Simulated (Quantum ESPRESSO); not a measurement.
# Sn3Se (Fm-3m) in Quantum ESPRESSO: a series of runs, part 2 of 2

Quantum ESPRESSO 7.5.

**3. Single point, LDA, 24.45 Å³/atom**

Contents of pw.in:

```
&CONTROL
  calculation = 'scf'
  prefix = 'pwscf'
  outdir = './tmp'
  pseudo_dir = './pseudo'
  tprnfor = .true.
  tstress = .true.
  disk_io = 'nowf'
/
&SYSTEM
  ibrav = 0
  nat = 4
  ntyp = 2
  ecutwfc = 68
  ecutrho = 544
  nbnd = 33
  occupations = 'smearing'
  smearing = 'fd'
  degauss = 0.00367493
/
&ELECTRONS
  conv_thr = 8d-10
  electron_maxstep = 120
  mixing_beta = 0.5
/
ATOMIC_SPECIES
Sn   118.7100 sn_lda_v1.4.uspp.F.UPF
Se    78.9710 se_lda_v1.uspp.F.UPF
CELL_PARAMETERS angstrom
   0.0000000000    3.6569301267    3.6569301267
   3.6569301267    0.0000000000    3.6569301267
   3.6569301267    3.6569301267    0.0000000000
ATOMIC_POSITIONS crystal
Sn     0.5000000000    0.5000000000    0.5000000000
Sn     0.7500000000    0.7500000000    0.7500000000
Sn     0.2500000000    0.2500000000    0.2500000000
Se     0.0000000000    0.0000000000    0.0000000000
K_POINTS automatic
6 6 6 0 0 0
```

Potentials or basis: GBRV 1.5 LDA.

On the command line:

```sh
> OMP_NUM_THREADS=1 mpirun -n 2 pw.x -nk 2 -in pw.in > pw.out
```

pw.out:

```text
This program is part of the open-source Quantum ESPRESSO suite
     for quantum simulation of materials; please cite
         "P. Giannozzi et al., J. Phys.:Condens. Matter 21 395502 (2009);
         "P. Giannozzi et al., J. Phys.:Condens. Matter 29 465901 (2017);
         "P. Giannozzi et al., J. Chem. Phys. 152 154105 (2020);
     in publications or presentations arising from this work. More details at

     Message from routine setup:
     using ibrav=0 with symmetry is DISCOURAGED, use correct ibrav instead

     K-points division:     npool     =       2
     Subspace diagonalization in iterative solution of the eigenvalue problem:
     a serial algorithm will be used

     G-vector sticks info
     --------------------
     sticks:   dense  smooth     PW     G-vecs:    dense   smooth      PW
     Sum        3571    1789    511               141359    50237    7631

     Using Slab Decomposition

     bravais-lattice index     =            0
     lattice parameter (alat)  =       9.7731  a.u.
     unit-cell volume          =     660.0496 (a.u.)^3
     number of atoms/cell      =            4
     number of atomic types    =            2
     number of electrons       =        48.00
     number of Kohn-Sham states=           33
     kinetic-energy cutoff     =      68.0000  Ry
     charge density cutoff     =     544.0000  Ry
     scf convergence threshold =      8.0E-10
     mixing beta               =       0.5000
     number of iterations used =            8  plain     mixing
     Exchange-correlation= SLA  PZ   NOGX NOGC
                           (   1   1   0   0   0   0   0)
[... 263 lines left out ...]
    19.4071

          k =-0.7071 0.0000 0.0000 (  6314 PWs)   bands (ev):

   -10.9627 -10.9627 -10.9574 -10.9568 -10.9351 -10.9127 -10.9127 -10.8936
   -10.8881 -10.8545 -10.6431 -10.6276 -10.6205 -10.5917 -10.5917  -2.3663
     1.7578   2.9443   4.0709   5.3942   5.3942  10.2727  11.0304  11.0304
    11.6232  13.3376  13.3376  13.9924  14.7906  16.0596  16.0596  16.7987
    17.3746
[... 11 lines left out ...]
   -10.9573 -10.9554 -10.9444 -10.9363 -10.9294 -10.9278 -10.9222 -10.9019
   -10.8833 -10.8833 -10.6250 -10.6231 -10.6175 -10.6106 -10.5934  -2.3964
     1.7215   2.6608   3.6070   7.1039   7.1177   8.7239   8.9377  10.5088
    11.0457  12.6882  13.4651  14.0376  15.0181  15.7636  16.2117  18.9928
    19.3321

          k =-0.7071 0.2357 0.0000 (  6238 PWs)   bands (ev):

   -10.9589 -10.9566 -10.9468 -10.9437 -10.9400 -10.9237 -10.9196 -10.8954
   -10.8873 -10.8676 -10.6291 -10.6262 -10.6213 -10.6036 -10.5904  -2.3542
     2.0755   2.6485   3.0055   6.4842   7.0102   8.7434   9.2769  11.2058
    11.8513  13.3674  13.5999  14.3147  14.9427  15.0229  15.6533  18.0080
    19.4409

     the Fermi energy is    10.5237 ev

!    total energy              =    -519.89819811 Ry
     estimated scf accuracy    <          3.5E-10 Ry
     smearing contrib. (-TS)   =      -0.00218571 Ry
     internal energy E=F+TS    =    -519.89601240 Ry

     The total energy is F=E-TS. E is the sum of the following terms:
     one-electron contribution =    -163.40795852 Ry
     hartree contribution      =     116.16743107 Ry
     xc contribution           =    -156.51977209 Ry
     ewald contribution        =    -316.13571287 Ry

     convergence has been achieved in  12 iterations

     Forces acting on atoms (cartesian axes, Ry/au):

     atom    1 type  1   force =     0.00000000    0.00000000    0.00000000
     atom    2 type  1   force =     0.00000000   -0.00000000   -0.00000000
     atom    3 type  1   force =    -0.00000000    0.00000000    0.00000000
     atom    4 type  2   force =    -0.00000000    0.00000000    0.00000000

     Total force =     0.000000     Total SCF correction =     0.000000

     Computing stress (Cartesian axis) and pressure

          total   stress  (Ry/bohr**3)                   (kbar)     P=      -17.75
  -0.00012068   0.00000000   0.00000000          -17.75        0.00        0.00
   0.00000000  -0.00012068   0.00000000            0.00      -17.75        0.00
   0.00000000   0.00000000  -0.00012068            0.00        0.00      -17.75

=------------------------------------------------------------------------------=
   JOB DONE.
=------------------------------------------------------------------------------=
```

Run time: 65 s. Hardware: 2 MPI ranks of Arm Neoverse V2, shared host; peak memory 0.7 GiB.

Results:

```yaml
Free_energy: -7073.5753 eV
Pressure: -1.8 GPa
Band_gap_on_the_k_mesh: none (metal or under the smearing width)
```

**4. Single point, LDA, 24.97 Å³/atom**

Changes to pw.in since step 3:

```diff
@@ -29,5 +29,5 @@
 CELL_PARAMETERS angstrom
-   0.0000000000    3.6569301267    3.6569301267
-   3.6569301267    0.0000000000    3.6569301267
-   3.6569301267    3.6569301267    0.0000000000
+   0.0000000000    3.6826840043    3.6826840043
+   3.6826840043    0.0000000000    3.6826840043
+   3.6826840043    3.6826840043    0.0000000000
 ATOMIC_POSITIONS crystal
```

On the command line:

```sh
> OMP_NUM_THREADS=1 mpirun -n 2 pw.x -nk 2 -in pw.in > pw.out
```

Wall time 64 s (2 MPI ranks of Arm Neoverse V2, shared host); peak memory 0.7 GiB.

The run converged. Its results:

| Quantity | Value |
| --- | --- |
| Free energy | -7073.5480 eV |
| Pressure | -2.9 GPa |
| Band gap on the k mesh | none (metal or under the smearing width) |

**5. Single point, LDA, 25.49 Å³/atom**

Changes to pw.in since step 4:

```diff
@@ -29,5 +29,5 @@
 CELL_PARAMETERS angstrom
-   0.0000000000    3.6826840043    3.6826840043
-   3.6826840043    0.0000000000    3.6826840043
-   3.6826840043    3.6826840043    0.0000000000
+   0.0000000000    3.7080826276    3.7080826276
+   3.7080826276    0.0000000000    3.7080826276
+   3.7080826276    3.7080826276    0.0000000000
 ATOMIC_POSITIONS crystal
```

On the command line:

```sh
> OMP_NUM_THREADS=1 mpirun -n 2 pw.x -nk 2 -in pw.in > pw.out
```

Run time: 63 s. Hardware: 2 MPI ranks of Arm Neoverse V2, shared host; peak memory 0.74 GiB.

Results (log left out):

```yaml
Free_energy: -7073.5069 eV
Pressure: -3.8 GPa
Band_gap_on_the_k_mesh: none (metal or under the smearing width)
```

**6. Single point, LDA, 26.01 Å³/atom**

Changes to pw.in since step 5:

```diff
@@ -29,5 +29,5 @@
 CELL_PARAMETERS angstrom
-   0.0000000000    3.7080826276    3.7080826276
-   3.7080826276    0.0000000000    3.7080826276
-   3.7080826276    3.7080826276    0.0000000000
+   0.0000000000    3.7331380000    3.7331380000
+   3.7331380000    0.0000000000    3.7331380000
+   3.7331380000    3.7331380000    0.0000000000
 ATOMIC_POSITIONS crystal
```

Potentials or basis: GBRV 1.5 LDA.

On the command line:

```sh
> OMP_NUM_THREADS=1 mpirun -n 2 pw.x -nk 2 -in pw.in > pw.out
```

Wall time 63 s (2 MPI ranks of Arm Neoverse V2, shared host); peak memory 0.74 GiB.

The run converged. Its results:

```yaml
Free_energy: -7073.4541 eV
Pressure: -4.7 GPa
Band_gap_on_the_k_mesh: none (metal or under the smearing width)
```

**7. Single point, LDA, 26.53 Å³/atom**

Changes to pw.in since step 6:

```diff
@@ -29,5 +29,5 @@
 CELL_PARAMETERS angstrom
-   0.0000000000    3.7331380000    3.7331380000
-   3.7331380000    0.0000000000    3.7331380000
-   3.7331380000    3.7331380000    0.0000000000
+   0.0000000000    3.7578614887    3.7578614887
+   3.7578614887    0.0000000000    3.7578614887
+   3.7578614887    3.7578614887    0.0000000000
 ATOMIC_POSITIONS crystal
```

On the command line:

```sh
> OMP_NUM_THREADS=1 mpirun -n 2 pw.x -nk 2 -in pw.in > pw.out
```

Run time: 65 s. Hardware: 2 MPI ranks of Arm Neoverse V2, shared host; peak memory 0.76 GiB.

Results (log left out):

```
Free energy            : -7073.3907 eV
Pressure               : -5.4 GPa
Band gap on the k mesh : none (metal or under the smearing width)
```

**8. Single point, LDA, 27.05 Å³/atom**

Changes to pw.in since step 7:

```diff
@@ -29,5 +29,5 @@
 CELL_PARAMETERS angstrom
-   0.0000000000    3.7578614887    3.7578614887
-   3.7578614887    0.0000000000    3.7578614887
-   3.7578614887    3.7578614887    0.0000000000
+   0.0000000000    3.7822638705    3.7822638705
+   3.7822638705    0.0000000000    3.7822638705
+   3.7822638705    3.7822638705    0.0000000000
 ATOMIC_POSITIONS crystal
```

On the command line:

```sh
> OMP_NUM_THREADS=1 mpirun -n 2 pw.x -nk 2 -in pw.in > pw.out
```

It took 64 s on 2 MPI ranks of Arm Neoverse V2, shared host; peak memory 0.76 GiB.

It converged, with:

* Free energy: -7073.3183 eV
* Pressure: -6.1 GPa
* Band gap on the k mesh: none (metal or under the smearing width)

**9. Single point, LDA, 27.57 Å³/atom**

Changes to pw.in since step 8:

```diff
@@ -29,5 +29,5 @@
 CELL_PARAMETERS angstrom
-   0.0000000000    3.7822638705    3.7822638705
-   3.7822638705    0.0000000000    3.7822638705
-   3.7822638705    3.7822638705    0.0000000000
+   0.0000000000    3.8063553727    3.8063553727
+   3.8063553727    0.0000000000    3.8063553727
+   3.8063553727    3.8063553727    0.0000000000
 ATOMIC_POSITIONS crystal
```

Potentials or basis: GBRV 1.5 LDA.

On the command line:

```sh
> OMP_NUM_THREADS=1 mpirun -n 2 pw.x -nk 2 -in pw.in > pw.out
```

It took 65 s on 2 MPI ranks of Arm Neoverse V2, shared host; peak memory 0.78 GiB.

The run converged. Its results:

```yaml
Free_energy: -7073.2377 eV
Pressure: -6.7 GPa
Band_gap_on_the_k_mesh: none (metal or under the smearing width)
```

**10. Equation of state, LDA**

This step only gathers the single runs of the series.

Results:

```
Equilibrium volume : 23.83 Å³/atom (rough: see the caveat)
Bulk modulus       : 63 GPa (rough)
```

Energy against volume, from the lowest point:
| volume (Å³/atom) | energy (meV/atom) |
| --- | --- |
| 24.452 | 0.00 |
| 24.973 | 6.84 |
| 25.493 | 17.12 |
| 26.013 | 30.30 |
| 26.533 | 46.15 |
| 27.054 | 64.27 |
| 27.574 | 84.40 |

Caveat: the minimum lies near or beyond the end of the volumes run.

**11. For comparison**

An earlier run on the cell as given: functional PBEsol; potentials or basis GBRV 1.5 PBEsol; cutoff 925 eV; density cutoff 7401 eV; k mesh 6 × 6 × 6; occupations fermi-dirac, width 0.05 eV; no spin polarisation.

- Pressure: -3.4 GPa
- Band gap on the k mesh: none (metal or under the smearing width)

**12. Overview**

| task | level | potentials or basis | form of the LDA correlation | gap on the mesh (eV) | pressure (GPa) |
| --- | --- | --- | --- | --- | --- |
| band structure | PBEsol | GBRV 1.5 PBEsol | - | none | -3.4 |
| equation of state | LDA | GBRV 1.5 LDA | PZ81 | - | - |
| single point | PBEsol | GBRV 1.5 PBEsol | - | none | -3.4 |

Alike in all rows: no spin polarisation; cell as given; k mesh 6 × 6 × 6; cutoff (eV) 925; smearing fermi-dirac 0.05 eV.

Caveats: some levels on the path didn't converge (some runs); spin-orbit coupling is left out, which moves the levels of the heavy elements (some runs); the minimum lies near or beyond the end of the volumes run (some runs).

Absolute energies hang on the potentials; compare differences alone.
